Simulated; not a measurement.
# Be2B2S5: from a guess to a relaxed structure, part 2 of 3

Where does this trial cell of Be2B2S5 go when cell and atoms are let free?

DFT PBE, scalar-relativistic, plane waves, PAW.

### 4 Coarse relaxation, continued

The end of the coarse run is made exact in the group found at a tolerance of 0.06 Å and reduced to its primitive cell.

input.yaml

```yaml
crystal:
  lattice:
    - [4.2934238118, 0.0, 0.0]
    - [0.0, 4.2934238118, 0.0]
    - [0.0, 0.0, 7.4130504269]
  atoms:
    - { symbol: Be, position: [0.5, 0.5, 0.2323699845] }
    - { symbol: Be, position: [0.5, 0.5, 0.7676300155] }
    - { symbol: B, position: [0.0, 0.0, 0.0] }
    - { symbol: B, position: [0.0, 0.0, 0.5] }
    - { symbol: S, position: [0.5, 0.0, 0.1508873416] }
    - { symbol: S, position: [0.5, 0.0, 0.8491126584] }
    - { symbol: S, position: [0.5, 0.5, 0.5] }
    - { symbol: S, position: [0.0, 0.5, 0.1508873416] }
    - { symbol: S, position: [0.0, 0.5, 0.8491126584] }
basis:
  ecutwfc: 420
kpoints:
  mp_grid: { grid: [4, 4, 4] }
hamiltonian:
  xc: pbe
scf:
  occupations: { method: gaussian, width: 0.1 }
  lower_state_search: "off"
output:
  forces: true
  stress: true
  eigenvalues: true
relax:
  adjacent_minimum: "off"
  f_tol: 0.04
  max_steps: 70
  cell: { stress_tol: 0.4 }
```

Command:

```bash
$ dft run input.yaml --threads 1 --pin off --max-ram 2048MiB --backend cpu --events-out ev --progress --plain --runs-dir out
```

What it wrote:

```text
Warning: RAYON_NUM_THREADS=1 ignored (pool sized by the plan → 1); use --threads N
Engine: dft, aarch64-unknown-linux-gnu
Pseudopotentials: kind: paw
Pseudopotential: Be, paw, valence charge 2, recommended cutoff 420 eV (normal), Be.paw
Pseudopotential: B, paw, valence charge 3, recommended cutoff 420 eV (normal), B.paw
Pseudopotential: S, paw, valence charge 6, recommended cutoff 420 eV (normal), S.paw
Functional definition: PBE
  parameter kappa = 0.804
  parameter beta = 0.06672455060314922
  exchange = pbe_x(kappa = kappa, mu = beta*pi^2/3)
  correlation = pbe_c(beta = beta)
Crystal: 9 atoms, lattice volume = 136.648 Å³
Basis set: ecut = 420 eV, 2657 PW (Γ), exchange–correlation on 60×60×100 points (8 copies of the dense FFT grid, shifted against one another)
Bands: 29, of which v1, the nominal top of the filled ones, is band 20 counted from 1 (19 counted from 0)
Symmetry: 16 space group operations
Space group: P4/mmm (ITA 123), of the structure as read, at distance tolerance 5.2e-5 Å
k-points: 18 of 64
Non-local potential: Be, projectors of the file, l = 0: 2, l = 1: 2, l = 2: 1
Non-local potential: B, projectors of the file, l = 0: 2, l = 1: 2, l = 2: 1
Non-local potential: S, projectors of the file, l = 0: 2, l = 1: 2, l = 2: 2
PAW form: soft (Blöchl's): semilocal exchange-correlation on the pseudo side does not see the compensation charge
PAW one-centre angular grid: Be, 110 points (default); XC on 64 Gauss nodes
PAW one-centre angular grid: B, 110 points (default); XC on 64 Gauss nodes
PAW one-centre angular grid: S, 110 points (default); XC on 64 Gauss nodes
Initial density: superposition of atomic densities (neutral atoms: chi_scale 0, normalization atom), corrected by the library's trained network
Initial wavefunctions: pseudopotential atomic-orbital guess
Functional: x = pbe(κ = 0.804, μ = 0.2195149727645171), c = pbe(β = 0.06672455060314922)
SCF iter   1: F=—  HF=-5000.344919 eV  |F-HF|=—  |Δ(HF+E_count)|=         —  Δρ=4.17e-3  dr2=4.55e-2  ethr=1.77e-3  ⟨swp⟩=7.9  Hψ=2779  notcnv=0
preconditioner: auto → Kerker (q_TF=auto, 2.223 Å⁻¹)  [metal: Δε(μ)=0.081 eV  Ē_g=8.810 eV  σ=0.100 eV  W_gap=0.41  n_scr=20 (ndim 8)  ℏωp=20.1 eV  f_vac=0.000  D(μ)=3.85/eV (n_scr^D=36)]
SCF iter   2: F=—  HF=-5000.339932 eV  |F-HF|=—  |Δ(HF+E_count)|=   4.99e-3  Δρ=2.40e-3  dr2=1.92e-2  ethr=1.14e-4  ⟨swp⟩=1.0  Hψ=666  notcnv=0
SCF iter   3: F=—  HF=-5000.336845 eV  |F-HF|=—  |Δ(HF+E_count)|=   3.09e-3  Δρ=4.96e-4  dr2=1.36e-3  ethr=4.79e-5  ⟨swp⟩=2.2  Hψ=600  notcnv=0
SCF iter   4: F=—  HF=-5000.336566 eV  |F-HF|=—  |Δ(HF+E_count)|=   2.79e-4  Δρ=1.67e-4  dr2=1.61e-4  ethr=3.39e-6  ⟨swp⟩=2.5  Hψ=695  notcnv=0
SCF iter   5: F=—  HF=-5000.336555 eV  |F-HF|=—  |Δ(HF+E_count)|=   1.05e-5  Δρ=6.99e-5  dr2=1.55e-5  ethr=4.03e-7  ⟨swp⟩=2.1  Hψ=655  notcnv=0
SCF iter   6: F=—  HF=-5000.336739 eV  |F-HF|=—  |Δ(HF+E_count)|=   1.84e-4  Δρ=1.33e-5  dr2=4.30e-7  ethr=3.88e-8  ⟨swp⟩=2.2  Hψ=769  notcnv=0
SCF iter   7: F=-5000.336739 eV  HF=-5000.336739 eV  |F-HF|=9.28e-9  |Δ(HF+E_count)|=   2.12e-7  Δρ=3.50e-6  dr2=1.77e-8  ethr=2.50e-10  ⟨swp⟩=8.4  Hψ=2444  notcnv=0
SCF 1 converged in 7 iterations: F = -5000.336739 eV  dr2 = 1.77e-8
relax step   1: F+E_penalty+E_count = -5000.33673925 eV  Δ(F+E_penalty+E_count) = +0.000e0 eV  max|allowed force component| = 1.479e-1 eV/Å  Δτ_max = 0.0000 Å  P = +0.270 GPa  Ω = 136.648 Å³  (7 SCF iters, dr2 threshold 1.00e-7 eV, accepted)
Crystal: 9 atoms, lattice volume = 136.850 Å³
Initial density: handed on by an earlier stage of this run
Initial wavefunctions: those handed on with the density
iter 1 solved again at ethr=5.08e-6 eV; its pass at ethr=3.10e-3 eV (dr2=2.03e-3 eV) is discarded
SCF iter   1: F=—  HF=-5000.340813 eV  |F-HF|=—  |Δ(HF+E_count)|=         —  Δρ=9.83e-4  dr2=1.96e-3  ethr=5.08e-6  ⟨swp⟩=2.4  Hψ=2681  notcnv=0
preconditioner: auto → Kerker (q_TF=auto, 2.223 Å⁻¹)  [metal: Δε(μ)=0.081 eV  Ē_g=8.806 eV  σ=0.100 eV  W_gap=0.42  n_scr=20 (ndim 8)  ℏωp=20.1 eV  f_vac=0.000  D(μ)=3.78/eV (n_scr^D=28)]
SCF iter   2: F=—  HF=-5000.340536 eV  |F-HF|=—  |Δ(HF+E_count)|=   2.76e-4  Δρ=5.01e-4  dr2=5.48e-4  ethr=4.89e-6  ⟨swp⟩=1.1  Hψ=523  notcnv=0
SCF iter   3: F=—  HF=-5000.340569 eV  |F-HF|=—  |Δ(HF+E_count)|=   3.28e-5  Δρ=7.85e-5  dr2=2.35e-5  ethr=1.37e-6  ⟨swp⟩=1.6  Hψ=582  notcnv=0
SCF iter   4: F=—  HF=-5000.340565 eV  |F-HF|=—  |Δ(HF+E_count)|=   4.59e-6  Δρ=2.63e-5  dr2=2.94e-6  ethr=5.88e-8  ⟨swp⟩=2.1  Hψ=643  notcnv=0
iter 5 did not close the SCF: its close was put off for the readings that it lacked (scf_convergence_deferred on its scf_iter line)
SCF iter   5: F=-5000.340564 eV  HF=-5000.340564 eV  |F-HF|=7.75e-8  |Δ(HF+E_count)|=   4.38e-7  Δρ=7.22e-6  dr2=2.04e-7  ethr=7.34e-9  ⟨swp⟩=2.1  Hψ=700  notcnv=0
SCF iter   6: F=-5000.340564 eV  HF=-5000.340564 eV  |F-HF|=5.19e-9  |Δ(HF+E_count)|=   3.20e-9  Δρ=2.10e-6  dr2=1.56e-8  ethr=5.09e-10  ⟨swp⟩=2.0  Hψ=1608  notcnv=0
SCF 2 converged in 6 iterations: F = -5000.340564 eV  dr2 = 1.56e-8
relax step   2: F+E_penalty+E_count = -5000.34056415 eV  Δ(F+E_penalty+E_count) = -3.825e-3 eV  max|allowed force component| = 7.476e-2 eV/Å  Δτ_max = 0.0127 Å  P = +0.085 GPa  Ω = 136.850 Å³  energy of the carried Pulay correction = -3.381e-5 eV  (6 SCF iters, dr2 threshold 9.00e-7 eV, accepted)
Crystal: 9 atoms, lattice volume = 136.868 Å³
iter 1 solved again at ethr=1.45e-6 eV; its pass at ethr=3.10e-3 eV (dr2=5.81e-4 eV) is discarded
SCF iter   1: F=—  HF=-5000.341202 eV  |F-HF|=—  |Δ(HF+E_count)|=         —  Δρ=5.21e-4  dr2=5.76e-4  ethr=1.45e-6  ⟨swp⟩=2.2  Hψ=2591  notcnv=0
preconditioner: auto → Kerker (q_TF=auto, 2.223 Å⁻¹)  [metal: Δε(μ)=0.093 eV  Ē_g=8.798 eV  σ=0.100 eV  W_gap=0.48  n_scr=20 (ndim 8)  ℏωp=20.1 eV  f_vac=0.000  D(μ)=3.88/eV (n_scr^D=36)]
SCF iter   2: F=—  HF=-5000.341121 eV  |F-HF|=—  |Δ(HF+E_count)|=   8.06e-5  Δρ=2.68e-4  dr2=1.69e-4  ethr=1.44e-6  ⟨swp⟩=1.0  Hψ=522  notcnv=0
SCF iter   3: F=—  HF=-5000.341227 eV  |F-HF|=—  |Δ(HF+E_count)|=   1.06e-4  Δρ=4.01e-5  dr2=7.38e-6  ethr=4.21e-7  ⟨swp⟩=1.8  Hψ=673  notcnv=0
SCF iter   4: F=—  HF=-5000.341226 eV  |F-HF|=—  |Δ(HF+E_count)|=   1.36e-6  Δρ=1.40e-5  dr2=8.30e-7  ethr=1.84e-8  ⟨swp⟩=2.2  Hψ=668  notcnv=0
iter 5 did not close the SCF: its close was put off for the readings that it lacked (scf_convergence_deferred on its scf_iter line)
SCF iter   5: F=-5000.341226 eV  HF=-5000.341226 eV  |F-HF|=2.86e-8  |Δ(HF+E_count)|=   1.52e-7  Δρ=3.75e-6  dr2=6.45e-8  ethr=2.08e-9  ⟨swp⟩=1.9  Hψ=691  notcnv=0
SCF iter   6: F=-5000.341226 eV  HF=-5000.341226 eV  |F-HF|=8.59e-10  |Δ(HF+E_count)|=   2.84e-9  Δρ=1.19e-6  dr2=4.47e-9  ethr=1.61e-10  ⟨swp⟩=1.9  Hψ=1508  notcnv=0
SCF 3 converged in 6 iterations: F = -5000.341226 eV  dr2 = 4.47e-9
relax step   3: F+E_penalty+E_count = -5000.34122591 eV  Δ(F+E_penalty+E_count) = -6.618e-4 eV  max|allowed force component| = 1.507e-2 eV/Å  Δτ_max = 0.0085 Å  P = +0.018 GPa  Ω = 136.868 Å³  energy of the carried Pulay correction = -3.681e-5 eV  (6 SCF iters, dr2 threshold 3.49e-7 eV, accepted)
Initial wavefunctions: pseudopotential atomic-orbital guess (no wavefunctions were taken with the density)
iter 1 solved again at ethr=4.46e-7 eV; its pass at ethr=3.10e-3 eV (dr2=1.78e-4 eV) is discarded
SCF iter   1: F=—  HF=-5000.341110 eV  |F-HF|=—  |Δ(HF+E_count)|=         —  Δρ=6.46e-6  dr2=2.04e-8  ethr=4.46e-7  ⟨swp⟩=3.0  Hψ=4201  notcnv=0
eigensolver tolerance schedule: the retry pair's looser diagonalisation over-reported the residual by 8737.20 of it (diagonalisation noise at an unbounded share of the residual, at the tolerance the schedule requests for it); recorded, not acted on — ethr = c·dr2/N_el stays at c = 1.0e-1
preconditioner: auto → Kerker (q_TF=auto, 2.223 Å⁻¹)  [metal: Δε(μ)=0.085 eV  Ē_g=8.796 eV  σ=0.100 eV  W_gap=0.44  n_scr=20 (ndim 8)  ℏωp=20.1 eV  f_vac=0.000  D(μ)=3.93/eV (n_scr^D=36)]
SCF iter   2: F=—  HF=-5000.341248 eV  |F-HF|=—  |Δ(HF+E_count)|=   1.38e-4  Δρ=3.26e-6  dr2=4.13e-9  ethr=1.44e-11  ⟨swp⟩=4.7  Hψ=2805  notcnv=0
iter 3 did not close the SCF: its close was put off for the readings that it lacked (scf_convergence_deferred on its scf_iter line)
SCF iter   3: F=-5000.341248 eV  HF=-5000.341248 eV  |F-HF|=6.84e-9  |Δ(HF+E_count)|=   2.09e-8  Δρ=1.75e-6  dr2=1.92e-9  ethr=1.03e-11  ⟨swp⟩=2.3  Hψ=770  notcnv=0
iter 4 did not close the SCF: its close was put off for the readings that it lacked (scf_convergence_deferred on its scf_iter line)
SCF iter   4: F=-5000.341248 eV  HF=-5000.341248 eV  |F-HF|=4.55e-12  |Δ(HF+E_count)|=   7.39e-9  Δρ=3.21e-7  dr2=3.16e-10  ethr=4.79e-12  ⟨swp⟩=2.0  Hψ=787  notcnv=0
iter 5 did not close the SCF: its close was put off for the readings that it lacked (scf_convergence_deferred on its scf_iter line)
SCF iter   5: F=-5000.341248 eV  HF=-5000.341248 eV  |F-HF|=6.37e-12  |Δ(HF+E_count)|=  1.62e-10  Δρ=1.49e-7  dr2=2.55e-11  ethr=1.00e-12  ⟨swp⟩=2.2  Hψ=726  notcnv=0
SCF iter   6: F=-5000.341248 eV  HF=-5000.341248 eV  |F-HF|=0.00e0  |Δ(HF+E_count)|=  6.37e-12  Δρ=6.52e-8  dr2=3.37e-12  ethr=1.00e-12  ⟨swp⟩=1.0  Hψ=1116  notcnv=0
SCF 4 converged in 6 iterations: F = -5000.341248 eV  dr2 = 3.37e-12
relax step   4: F+E_penalty+E_count = -5000.34124805 eV  Δ(F+E_penalty+E_count) = -2.214e-5 eV  max|allowed force component| = 1.506e-2 eV/Å  Δτ_max = 0.0000 Å  P = +0.018 GPa  Ω = 136.868 Å³  stress off target by 1.06e-1 GPa  SCF on the basis re-selected at this cell (its energy is not comparable with the rows above)  (6 SCF iters)
basis re-selected at this cell: Δ(F+E_penalty+E_count) = -2.214e-5 eV, ΔP = +0.000 GPa vs the last step (what re-selecting the basis moved, of the pressure what is left beyond the Pulay correction that the steps carried, after the strain that the cell walked since its last selection, with what the two solves' SCF thresholds leave and, on support functions, any second-order correction that the steps lacked; it is no measure of the basis error at this ecutwfc). This SCF's stress stands 1.06e-1 GPa from its target on what of the cell is left free (relax.cell.stress_tol is 4.00e-1 GPa) and its largest allowed force component is 1.51e-2 eV/Å (relax.f_tol is 4.00e-2 eV/Å): within both
SCF converged after 6 iterations
Free energy (F): -5000.341248 eV
Harris-Foulkes:  -5000.341248 eV  (|F-HF|=0.00e0)
Internal energy: -5000.321607 eV  (E = F + TS)
E sigma→0 (E₀):  -5000.331428 eV
Entropy (-TS):   -0.019641 eV (-2.182 meV/atom)
Fermi energy:    6.843092 eV
--- Per-component energies (eV) ---
  E_band       = 9.470735
  E_kinetic    = 642.076406
  E_local      = -724.543613  (includes V_loc(G=0)·N_el)
  E_nonlocal   = 183.566733
  E_hartree    = 241.474404
  E_xc         = -579.561734
  E_vxc        = -542.534439  (∫ρ·V_xc dr)
  E_paw        = -3276.546505  (= ΣΔE_a)
  E_vpaw       = -32.043139  (= ΣTr[D̂ρ^β])
  E_aug_tail   = 0.000006  (compensation charges beyond the density's cutoff)
  E_ewald      = -1486.787305
  E_smearing   = -0.019641  (= −TS)
  E_closure    = 0.000000  (closes the sum)
  Σ components = -5000.341248   (vs F -5000.341248, Δ=0.00e0)
--- Forces (eV/Å), atoms counted from 1 ---
  atom   1  Be     0.00000000     0.00000000    -0.01506219
  atom   2  Be     0.00000000     0.00000000     0.01506219
  atom   3  B     -0.00000000     0.00000000     0.00000000
  atom   4  B     -0.00000000     0.00000000     0.00000000
  atom   5  S      0.00000000     0.00000000     0.00791490
  atom   6  S      0.00000000     0.00000000    -0.00791490
  atom   7  S      0.00000000     0.00000000     0.00000000
  atom   8  S      0.00000000     0.00000000     0.00791490
  atom   9  S      0.00000000     0.00000000    -0.00791490
  max |Σ_I F_I| component: 2.95e-17 eV/Å
--- Stress (GPa, compression-positive) ---
       -0.025619       0.000000       0.000000
        0.000000      -0.025619       0.000000
        0.000000       0.000000       0.106376
  P = ⅓ Tr σ = 0.0184 GPa (0.184 kbar)
--- Band table (eV; the first three rows and the last of 18) ---
  k-point 0: bands = ["-10.0620", "-7.3311", "-6.9462", "-6.2081", "-4.1441", "-0.5495", "-0.5495", "-0.0323", "1.5900", "1.8756", "1.8756", "2.0531", "2.2178", "3.2803", "3.2803", "3.5168", "4.6111", "4.6111", "6.2729", "6.2729", "6.5370", "6.8693", "7.4883", "8.6047", "9.1639", "9.1639", "9.7808", "10.7139", "10.7139"]
  k-point 1: bands = ["-10.0481", "-7.3300", "-7.1930", "-5.8741", "-4.1499", "-0.5509", "-0.5268", "-0.5268", "1.7292", "1.7292", "1.8060", "2.2565", "2.4727", "3.4048", "3.4070", "3.4070", "4.7170", "4.7170", "6.2476", "6.2476", "6.4715", "7.0241", "7.5672", "8.3769", "9.2768", "9.2768", "9.3533", "10.1504", "10.1504"]
  k-point 2: bands = ["-10.0338", "-7.3566", "-7.3288", "-5.6133", "-4.1557", "-0.9441", "-0.5029", "-0.5029", "1.6027", "1.6027", "1.8863", "2.2961", "2.8485", "3.4036", "3.5063", "3.5063", "4.8344", "4.8344", "6.1255", "6.2326", "6.2326", "7.3602", "8.1317", "8.1735", "8.4497", "9.4383", "9.4383", "9.6362", "9.6362"]
  k-point 17: bands = ["-8.6486", "-8.6486", "-5.9922", "-5.5838", "-5.5838", "-2.9095", "-1.8628", "0.5029", "0.6115", "0.9608", "0.9608", "2.0414", "2.5616", "3.1355", "3.1355", "5.2491", "5.5014", "6.3993", "6.8796", "7.6610", "8.4736", "8.4736", "8.8495", "8.8495", "9.5317", "9.6951", "9.6951", "11.2883", "11.2883"]
--- Relaxed structure (3 steps of the walk, 3 accepted, 1 SCFs on fresh bases) ---
  F+E_penalty+E_count = -5000.34124805 eV   max|allowed force component| = 1.506e-2 eV/Å   (the final SCF, on the basis selected at the relaxed cell)
  cell:  # Å, volume = 136.8682 Å³
    - [4.310594791057081, 0.0, 0.0]
    - [0.0, 4.310594791057081, 0.0]
    - [0.0, 0.0, 7.365939463909477]
  atoms:
    - { symbol: Be, position: [0.5, 0.5, 0.22951746421855296] }
    - { symbol: Be, position: [0.5, 0.5, 0.7704825357814468] }
    - { symbol: B, position: [4.855687170928615e-35, 2.5310318052153963e-36, -6.500261086410656e-21] }
    - { symbol: B, position: [2.9982992154090085e-36, 2.5310318052153963e-36, 0.49999999999999994] }
    - { symbol: S, position: [0.5, -3.076177117107944e-36, 0.15157287980244294] }
    - { symbol: S, position: [0.5, -3.076177117107944e-36, 0.8484271201975571] }
    - { symbol: S, position: [0.5, 0.5, 0.49999999999999994] }
    - { symbol: S, position: [9.306409253022766e-36, 0.5, 0.15157287980244294] }
    - { symbol: S, position: [-1.3122426436270596e-35, 0.5, 0.8484271201975571] }
```

Wall time 32 s (1 thread of Arm Neoverse N1, shared host); peak memory 0.38 GiB.

Step by step:

```csv
step,energy from step 1 (eV/cell),largest force component (eV/Å),pressure (GPa),volume (Å³)
1,0.0000,0.1479,0.27,136.65
2,-0.0038,0.0748,0.08,136.85
3,-0.0045,0.0151,0.02,136.87
4,-0.0045,0.0151,0.02,136.87
```

Step 1 is the start. Step 4 repeats the geometry before it on a plane-wave basis chosen anew for that cell, so its energy need not be comparable with the rows above.

|  | before | after | change |
| --- | --- | --- | --- |
| a (Å) | 4.293 | 4.311 | +0.4 % |
| b (Å) | 4.293 | 4.311 | +0.4 % |
| c (Å) | 7.413 | 7.366 | -0.6 % |
| volume (Å³/atom) | 15.18 | 15.21 | +0.2 % |
| shortest distance (Å) | 1.984 | 1.992 | +0.4 % |
| space group (0.01 Å) | P4/mmm | P4/mmm | same |

Forces and stress were held to the start's 16 operations: a distortion of lower symmetry was not tested.

[end of part 2 of 3]
